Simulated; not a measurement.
**AlGaH (quartet): correlated methods under varied settings at distance Al1–Ga2 = 5.126 Å**

What do other methods and options give for AlGaH (quartet) at this geometry, and how long do they take?

Program: an electronic-structure code, Gaussian basis. Level of theory: the settings change from run to run. These are calculated values, not measurements.

17 further runs of the same task are left out: 13 that didn't finish, 4 set aside as unsound or not needed.

**1. What is computed**

The geometry derives from a PBE0/def2-TZVP stationary point (not a proven minimum). One bond is set to the value named and the two fragments are kept rigid. No spin-orbit coupling is included. The filled d shell of Ga may be among the frozen orbitals whatever the setting's name suggests; the logs give the count.

3 atoms, charge 0, spin multiplicity 4.

Atoms are counted from 1 here; the program's logs count them from 0.

Bond lengths: Al1–H3 1.582 Å.

**2. CCSD(T) on ROHF/6-31G**

The input, in.yaml:

```yaml
crystal:
  periodic: [false, false, false]
  atoms:
    - {symbol: Al, position_ang: [0.000000, 0.000000, 1.181367]}
    - {symbol: Ga, position_ang: [0.000000, 0.000000, -3.944633]}
    - {symbol: H, position_ang: [0.000000, 0.000000, 2.763267]}
basis:
  gaussian: {orbitals: 6-31G}
magnetization: {spin_polarized: false, initial_magnetization: 3}
correlation: {method: ccsd_t, electrons: outside_noble_gas}
accuracy: high
output: {forces: true}
```

Command:

```console
$ dft run in.yaml --threads 1 --pin off --events-out ev --progress --plain --max-ram 2393MiB
```

The log of the run (excerpt; [...] marks lines left out):

```text
Functional definition: HF
  name "HF"
  cite "Fock, Z. Phys. 61, 126 (1930) doi:10.1007/BF01340294"
  parent pbe
[...]
705 factors; integrals over basis functions are off by at most 3.5e-9 eV
[...]
mean field -58920.26312690 eV, -2165.2797323247 hartree, gradient 1.9e-8 eV, S^2 3.750000; 23 other end points of the search recorded, 0 dependent functions left out
[...]
determinant -58920.26312690 eV, -2165.2797323247 hartree, with singles and doubles -58921.83592694 eV, -2165.3375316602 hartree
determinant -58920.24295132 eV, -2165.2789908858 hartree, with singles and doubles -58921.81220521 eV, -2165.3366599027 hartree
determinant -58920.24186580 eV, -2165.2789509939 hartree, with singles and doubles -58921.81292531 eV, -2165.3366863657 hartree
determinant -58918.74293456 eV, -2165.2238662867 hartree, with singles and doubles -58921.29588907 eV, -2165.3176856345 hartree
determinant -58918.46492909 eV, -2165.2136497743 hartree, with singles and doubles -58921.05049966 eV, -2165.3086677402 hartree
determinant -58918.44110115 eV, -2165.2127741135 hartree, with singles and doubles -58919.74510951 eV, -2165.2606955370 hartree
determinant -58918.33177400 eV, -2165.2087564149 hartree, with singles and doubles -58919.64717776 eV, -2165.2570966115 hartree
determinant -58917.76893193 eV, -2165.1880723505 hartree, with singles and doubles -58919.61838833 eV, -2165.2560386194 hartree
[...]
determinant -58920.24186580 eV, -2165.2789509939 hartree, with singles and doubles -58921.81700473 eV, -2165.3368362818 hartree
determinant -58918.74293456 eV, -2165.2238662867 hartree, with singles and doubles -58921.29140595 eV, -2165.3175208830 hartree
determinant -58920.26312690 eV, -2165.2797323247 hartree, with singles and doubles -58921.84115174 eV, -2165.3377236679 hartree
determinant -58920.24295132 eV, -2165.2789908858 hartree, with singles and doubles -58921.81736289 eV, -2165.3368494441 hartree
determinant -58920.24186580 eV, -2165.2789509939 hartree, with singles and doubles -58921.81794853 eV, -2165.3368709658 hartree
determinant -58918.74293456 eV, -2165.2238662867 hartree, with singles and doubles -58921.63751751 eV, -2165.3302402482 hartree
[...]
19 core orbitals not correlated: weight in the atoms' cores, before any rotation towards them, 1.000 or more for the frozen orbitals, at most 0.000 for the correlated occupied ones
reference -58920.26312690 eV, -2165.2797323247 hartree; 5, 2 occupied and 20, 23 virtual orbitals, 705 factors
second order -0.97911299 eV of doubles, -0.01055258 eV of singles
cycle   1  -1.57802663 eV  change   -1.8e-6 eV  update   4.5e-6
[...]
cycle  22  -1.57802938 eV  change  -2.8e-11 eV  update  5.4e-10
perturbative correction -0.01221413 eV, -0.0004488610 hartree
[...]
Total energy: -58921.85337041 eV, -2165.3381726958 hartree
Atom 0 at     0.000000     0.000000     1.181367 Å, force    -0.000000     0.000000    -0.787959 eV/Å
Atom 1 at     0.000000     0.000000    -3.944633 Å, force     0.000000    -0.000000     0.033058 eV/Å
Atom 2 at     0.000000     0.000000     2.763267 Å, force     0.000000    -0.000000     0.754901 eV/Å
Dipole moment:    -0.000000    -0.000000    -0.148640 e Å
```

Run time: 14 s. Hardware: 1 thread of Arm Neoverse V2, shared host.

From the report: correlation -1.5902 eV; T1 0.021; largest double amplitude 0.09.

**3. CISD/6-31G**

in.yaml, as its differences from that of step 2:

```diff
@@ -9,4 +9,2 @@
 magnetization: {spin_polarized: false, initial_magnetization: 3}
-correlation: {method: ccsd_t, electrons: outside_noble_gas}
-accuracy: high
-output: {forces: true}
+correlation: {active_space: {ras: {orbitals: [7, 3, 20], electrons: 17, max_holes: 2, max_particles: 2}, fixed_orbitals: true}}
```

The command is unchanged.

The log of the run (excerpt; [...] marks lines left out):

```text
Functional definition: HF
  name "HF"
  cite "Fock, Z. Phys. 61, 126 (1930) doi:10.1007/BF01340294"
  parent pbe
[...]
422 factors; integrals over basis functions are off by at most 4.0e-4 eV
[...]
mean field -58920.26301825 eV, -2165.2797283318 hartree, gradient 7.7e-8 eV, S^2 3.750000; 20 other end points of the search recorded, 0 dependent functions left out
reference -58920.26301825 eV, -2165.2797283318 hartree; 24, 21 occupied and 20, 23 virtual orbitals, 422 factors
state -58925.56962384 eV, -2165.4747424904 hartree
Total energy: -58925.56962384 eV, -2165.4747424904 hartree
```

Run time: 11 s. Hardware: 1 thread of Arm Neoverse V2, shared host.

From the report: 128,779 determinants.

**4. CASSCF(5,7)/cc-pVDZ**

The input, in.yaml:

```yaml
crystal:
  periodic: [false, false, false]
  atoms:
    - {symbol: Al, position_ang: [0.000000, 0.000000, 1.181367]}
    - {symbol: Ga, position_ang: [0.000000, 0.000000, -3.944633]}
    - {symbol: H, position_ang: [0.000000, 0.000000, 2.763267]}
basis:
  gaussian: {orbitals: cc-pVDZ}
magnetization: {spin_polarized: false, initial_magnetization: 3}
correlation: {active_space: {window: {electrons: 5, orbitals: 7}}}
output: {forces: true}
```

Launched as before.

The log of the run (excerpt; [...] marks lines left out):

```text
Functional definition: HF
  name "HF"
  cite "Fock, Z. Phys. 61, 126 (1930) doi:10.1007/BF01340294"
  parent pbe
[...]
548 factors; integrals over basis functions are off by at most 1.1e-3 eV
[...]
mean field -58928.95312106 eV, -2165.5990837199 hartree, gradient 6.6e-7 eV, S^2 3.750000; 16 other end points of the search recorded, 0 dependent functions left out
reference -58928.95312106 eV, -2165.5990837199 hartree; 24, 21 occupied and 26, 29 virtual orbitals, 548 factors
state -58929.75586437 eV, -2165.6285839925 hartree
[...]
Total energy: -58929.75586437 eV, -2165.6285839925 hartree
Atom 0 at     0.000000     0.000000     1.181367 Å, force     0.000000    -0.000000    -0.013880 eV/Å
Atom 1 at     0.000000     0.000000    -3.944633 Å, force    -0.000000     0.000000     0.011145 eV/Å
Atom 2 at     0.000000     0.000000     2.763267 Å, force    -0.000000     0.000000     0.002735 eV/Å
Dipole moment:     0.000000     0.000000    -0.181697 e Å
```

Run time: 17 s. Hardware: 1 thread of Arm Neoverse V2, shared host.

From the report: 245 determinants; active occupations 1.92, 1.00, 1.00, 1.00, 0.03, 0.03, 0.01.

**5. CCSD on ROHF/6-31G**

in.yaml, as its differences from that of step 4:

```diff
@@ -7,5 +7,6 @@
 basis:
-  gaussian: {orbitals: cc-pVDZ}
+  gaussian: {orbitals: 6-31G}
 magnetization: {spin_polarized: false, initial_magnetization: 3}
-correlation: {active_space: {window: {electrons: 5, orbitals: 7}}}
-output: {forces: true}
+correlation: {method: ccsd, electrons: outside_noble_gas}
+accuracy: high
+scf: {lower_state_search: off}
```

The command is unchanged.

The log of the run (excerpt; [...] marks lines left out):

```text
Functional definition: HF
  name "HF"
  cite "Fock, Z. Phys. 61, 126 (1930) doi:10.1007/BF01340294"
  parent pbe
[...]
705 factors; integrals over basis functions are off by at most 3.5e-9 eV
[...]
mean field -58920.26312690 eV, -2165.2797323247 hartree, gradient 1.9e-8 eV, S^2 3.750000; 0 other end points of the search recorded, 0 dependent functions left out
19 core orbitals not correlated: weight in the atoms' cores, before any rotation towards them, 1.000 or more for the frozen orbitals, at most 0.000 for the correlated occupied ones
reference -58920.26312690 eV, -2165.2797323247 hartree; 5, 2 occupied and 20, 23 virtual orbitals, 705 factors
second order -0.97911299 eV of doubles, -0.01055258 eV of singles
cycle   1  -1.33023399 eV  change   -3.4e-1 eV  update   6.7e-2
[...]
cycle  35  -1.57802938 eV  change   3.7e-10 eV  update  6.4e-10
Total energy: -58921.84115628 eV, -2165.3377238347 hartree
Checks for a lower state left out: stability, starts, cluster_reference, orbital_swaps, neighbouring_geometries, increment
```

It took 0.99 s on 1 thread of Arm Neoverse V2, shared host.

From the report: correlation -1.5780 eV; T1 0.021; largest double amplitude 0.09.

**6. CCSD on ROHF/STO-3G**

in.yaml, as its differences from that of step 5:

```diff
@@ -7,6 +7,6 @@
 basis:
-  gaussian: {orbitals: 6-31G}
+  gaussian: {orbitals: STO-3G}
 magnetization: {spin_polarized: false, initial_magnetization: 3}
-correlation: {method: ccsd, electrons: outside_noble_gas}
+correlation: {method: ccsd, electrons: outside_noble_gas, diis_vectors: 1}
 accuracy: high
-scf: {lower_state_search: off}
+scf: {lower_state_search: full}
```

Same command.

The log of the run (excerpt; [...] marks lines left out):

```text
Functional definition: HF
  name "HF"
  cite "Fock, Z. Phys. 61, 126 (1930) doi:10.1007/BF01340294"
  parent pbe
[...]
338 factors; integrals over basis functions are off by at most 8.5e-9 eV
[...]
mean field -58244.84997178 eV, -2140.4587566855 hartree, gradient 1.6e-8 eV, S^2 3.750000; 29 other end points of the search recorded, 0 dependent functions left out
[...]
determinant -58244.84997178 eV, -2140.4587566855 hartree, with singles and doubles -58245.64776027 eV, -2140.4880748720 hartree
determinant -58244.83095370 eV, -2140.4580577841 hartree, with singles and doubles -58245.71618331 eV, -2140.4905893723 hartree
determinant -58244.83093347 eV, -2140.4580570405 hartree, with singles and doubles -58245.62690015 eV, -2140.4873082765 hartree
determinant -58244.54497548 eV, -2140.4475482783 hartree, with singles and doubles -58245.65824648 eV, -2140.4884602329 hartree
[...]
determinant -58244.52474409 eV, -2140.4468047885 hartree, with singles and doubles -58245.63933039 eV, -2140.4877650797 hartree
determinant -58244.52389654 eV, -2140.4467736415 hartree, with singles and doubles -58245.58835010 eV, -2140.4858915885 hartree
determinant -58244.44427245 eV, -2140.4438475102 hartree, with singles and doubles -58245.59030404 eV, -2140.4859633943 hartree
determinant -58244.42305708 eV, -2140.4430678599 hartree, with singles and doubles -58245.57270631 eV, -2140.4853166898 hartree
19 core orbitals not correlated, not the lowest: weight in the atoms' cores, before any rotation towards them, 0.000 or more for the frozen orbitals, at most 0.001 for the correlated occupied ones
reference -58244.83095370 eV, -2140.4580577841 hartree; 5, 2 occupied and 4, 7 virtual orbitals, 338 factors
second order -0.56431946 eV of doubles, -0.00000155 eV of singles
cycle   1  -0.88524866 eV  change   -6.5e-7 eV  update   2.2e-6
[...]
cycle  29  -0.88524861 eV  change  -1.0e-11 eV  update  7.0e-10
Total energy: -58245.71620231 eV, -2140.4905900703 hartree
```

Wall time 4.7 s (1 thread of Arm Neoverse V2, shared host).

From the report: correlation -0.8852 eV; T1 0.004; largest double amplitude 0.11.

**7. MRCISD+Q(3,5)/6-31G**

The input, in.yaml:

```yaml
crystal:
  periodic: [false, false, false]
  atoms:
    - {symbol: Al, position_ang: [0.000000, 0.000000, 1.181367]}
    - {symbol: Ga, position_ang: [0.000000, 0.000000, -3.944633]}
    - {symbol: H, position_ang: [0.000000, 0.000000, 2.763267]}
basis:
  gaussian: {orbitals: 6-31G}
magnetization: {spin_polarized: false, initial_magnetization: 3}
correlation: {method: fic_mrcisd_q, electrons: outside_noble_gas, active_space: {window: {electrons: 3, orbitals: 5}}}
scf: {lower_state_search: off}
```

The command is unchanged.

The log of the run (excerpt; [...] marks lines left out):

```text
Functional definition: HF
  name "HF"
  cite "Fock, Z. Phys. 61, 126 (1930) doi:10.1007/BF01340294"
  parent pbe
[...]
422 factors; integrals over basis functions are off by at most 4.0e-4 eV
[...]
mean field -58920.26301825 eV, -2165.2797283318 hartree, gradient 6.1e-6 eV, S^2 3.750000; 0 other end points of the search recorded, 0 dependent functions left out
reference -58920.26301825 eV, -2165.2797283318 hartree; 24, 21 occupied and 20, 23 virtual orbitals, 422 factors
state -58920.27576750 eV, -2165.2801968584 hartree
contracted CI cycle   1: correlation 0.00000000 eV, 0.0000000000 hartree, residual 6.70e0 eV
contracted CI cycle   2: correlation -1.44323309 eV, -0.0530378377 hartree, residual 1.62e0 eV
contracted CI cycle   3: correlation -1.51281179 eV, -0.0555948080 hartree, residual 4.28e-1 eV
contracted CI cycle   4: correlation -1.51842043 eV, -0.0558009217 hartree, residual 1.25e-1 eV
contracted CI cycle   5: correlation -1.51900740 eV, -0.0558224924 hartree, residual 4.42e-2 eV
contracted CI cycle   6: correlation -1.51907733 eV, -0.0558250622 hartree, residual 1.88e-2 eV
contracted CI cycle   7: correlation -1.51908921 eV, -0.0558254988 hartree, residual 6.71e-3 eV
contracted CI cycle   8: correlation -1.51909079 eV, -0.0558255569 hartree, residual 2.29e-3 eV
contracted CI cycle   9: correlation -1.51909097 eV, -0.0558255636 hartree, residual 7.48e-4 eV
state -58920.27576750 eV, -2165.2801968584 hartree; corrected -58921.90793524 eV, -2165.3401779164 hartree
Total energy: -58921.90793524 eV, -2165.3401779164 hartree
Checks for a lower state left out: stability, starts, cluster_reference, orbital_swaps, neighbouring_geometries, increment
```

It took 1.4 s on 1 thread of Arm Neoverse V2, shared host.

From the report: 4 determinants; active occupations 1.00, 0.57, 0.57, 0.43, 0.43.

**8. NEVPT4(SD)(5,7)/6-31G**

in.yaml, as its differences from that of step 7:

```diff
@@ -9,3 +9,2 @@
 magnetization: {spin_polarized: false, initial_magnetization: 3}
-correlation: {method: fic_mrcisd_q, electrons: outside_noble_gas, active_space: {window: {electrons: 3, orbitals: 5}}}
-scf: {lower_state_search: off}
+correlation: {method: fic_nevpt4_sd, electrons: outside_noble_gas, active_space: {window: {electrons: 5, orbitals: 7}}}
```

Launched as before.

The log of the run (excerpt; [...] marks lines left out):

```text
Functional definition: HF
  name "HF"
  cite "Fock, Z. Phys. 61, 126 (1930) doi:10.1007/BF01340294"
  parent pbe
[...]
422 factors; integrals over basis functions are off by at most 4.0e-4 eV
[...]
mean field -58920.26301729 eV, -2165.2797282967 hartree, gradient 1.5e-6 eV, S^2 3.750000; 20 other end points of the search recorded, 0 dependent functions left out
reference -58920.26301729 eV, -2165.2797282967 hartree; 24, 21 occupied and 20, 23 virtual orbitals, 422 factors
state -58920.93198078 eV, -2165.3043122515 hartree
state -58920.93198078 eV, -2165.3043122515 hartree; corrected -58921.78561424 eV, -2165.3356827026 hartree
the orbitals are reached from a further start. From the first start the search ends at -58920.93185668 eV, -2165.3043076909 hartree
Total energy: -58921.78561424 eV, -2165.3356827026 hartree
```

Wall time 22 s (1 thread of Arm Neoverse V2, shared host).

From the report: 245 determinants; active occupations 1.92, 1.00, 1.00, 1.00, 0.04, 0.04, 0.00.

**9. BCCD on ROHF/def2-SVPD**

The input, in.yaml:

```yaml
crystal:
  periodic: [false, false, false]
  atoms:
    - {symbol: Al, position_ang: [0.000000, 0.000000, 1.181367]}
    - {symbol: Ga, position_ang: [0.000000, 0.000000, -3.944633]}
    - {symbol: H, position_ang: [0.000000, 0.000000, 2.763267]}
basis:
  gaussian: {orbitals: def2-SVPD}
magnetization: {spin_polarized: false, initial_magnetization: 3}
hamiltonian: {pseudopotentials: {relativity: scalar}}
correlation: {method: bccd, electrons: outside_noble_gas, diis_vectors: 12}
```

Same command.

The log of the run (excerpt; [...] marks lines left out):

```text
Functional definition: HF
  name "HF"
  cite "Fock, Z. Phys. 61, 126 (1930) doi:10.1007/BF01340294"
  parent pbe
[...]
657 factors; integrals over basis functions are off by at most 1.0e-3 eV
[...]
mean field -59341.34054500 eV, -2180.7540420234 hartree, gradient 1.7e-6 eV, S^2 3.750000; 22 other end points of the search recorded, 0 dependent functions left out
[...]
determinant -59341.34054500 eV, -2180.7540420234 hartree, with singles and doubles -59344.03836083 eV, -2180.8531849265 hartree
determinant -59341.32962527 eV, -2180.7536407307 hartree, with singles and doubles -59344.03062196 eV, -2180.8529005283 hartree
determinant -59341.31735014 eV, -2180.7531896282 hartree, with singles and doubles -59344.01615612 eV, -2180.8523689185 hartree
determinant -59339.81234421 eV, -2180.6978816804 hartree, with singles and doubles -59343.61475233 eV, -2180.8376176014 hartree
[...]
determinant -59339.81234421 eV, -2180.6978816804 hartree, with singles and doubles -59343.28930505 eV, -2180.8256576342 hartree
determinant -59341.34054500 eV, -2180.7540420234 hartree, with singles and doubles -59344.03425368 eV, -2180.8530339915 hartree
determinant -59341.32962527 eV, -2180.7536407307 hartree, with singles and doubles -59344.02879694 eV, -2180.8528334601 hartree
determinant -59341.31735014 eV, -2180.7531896282 hartree, with singles and doubles -59344.01342748 eV, -2180.8522686429 hartree
19 core orbitals not correlated: weight in the atoms' cores, before any rotation towards them, 1.000 or more for the frozen orbitals, at most 0.000 for the correlated occupied ones
reference -59341.34054500 eV, -2180.7540420234 hartree; 5, 2 occupied and 46, 49 virtual orbitals, 657 factors
second order -1.84396838 eV of doubles, -0.06537171 eV of singles
cycle   1  -2.69844839 eV  change   -4.7e-3 eV  update   6.1e-3
[...]
cycle  11  -2.69519253 eV  change    6.5e-7 eV  update   5.9e-6
Total energy: -59344.03573753 eV, -2180.8530885222 hartree
Relativity: scalar
```

It took 31 s on 1 thread of Arm Neoverse V2, shared host.

From the report: correlation -2.6952 eV; largest double amplitude 0.09.

**10. The runs in one table**

Where basis and cores are those of an earlier FCI/6-31G run (-58921.8743 eV), and the state is the same kind, the miss against it is given.

```tsv
level	correlated	functions	energy (eV)	from FCI (meV)	time
CCSD(T) on ROHF/6-31G	outside noble gas	44	-58921.8534	21.0	14 s
CISD/6-31G	valence	44	-58925.5696		11 s
CASSCF(5,7)/cc-pVDZ		50	-58929.7559		17 s
CCSD on ROHF/6-31G	outside noble gas	44	-58921.8412	33.2	0.99 s
CCSD on ROHF/STO-3G	outside noble gas	28	-58245.7162		4.7 s
MRCISD+Q(3,5)/6-31G	outside noble gas	44	-58921.9079	-33.6	1.4 s
NEVPT4(SD)(5,7)/6-31G	outside noble gas	44	-58921.7856	88.7	22 s
BCCD on ROHF/def2-SVPD (relativity set)	outside noble gas	70	-59344.0357		31 s
```

**11. Results**

```
quantity                                          value
    runs                                              8
quickest                     CCSD on ROHF/6-31G, 0.99 s
 slowest  BCCD on ROHF/def2-SVPD (relativity set), 31 s
```

Total energies in different bases, with other cores or another treatment of relativity can't be set against each other. BCCD on ROHF/def2-SVPD (relativity set) took 31 times as long as CCSD on ROHF/6-31G; the jobs differ in more than the method. Among the correlated runs with a miss given, it spans -34 to +89 meV.
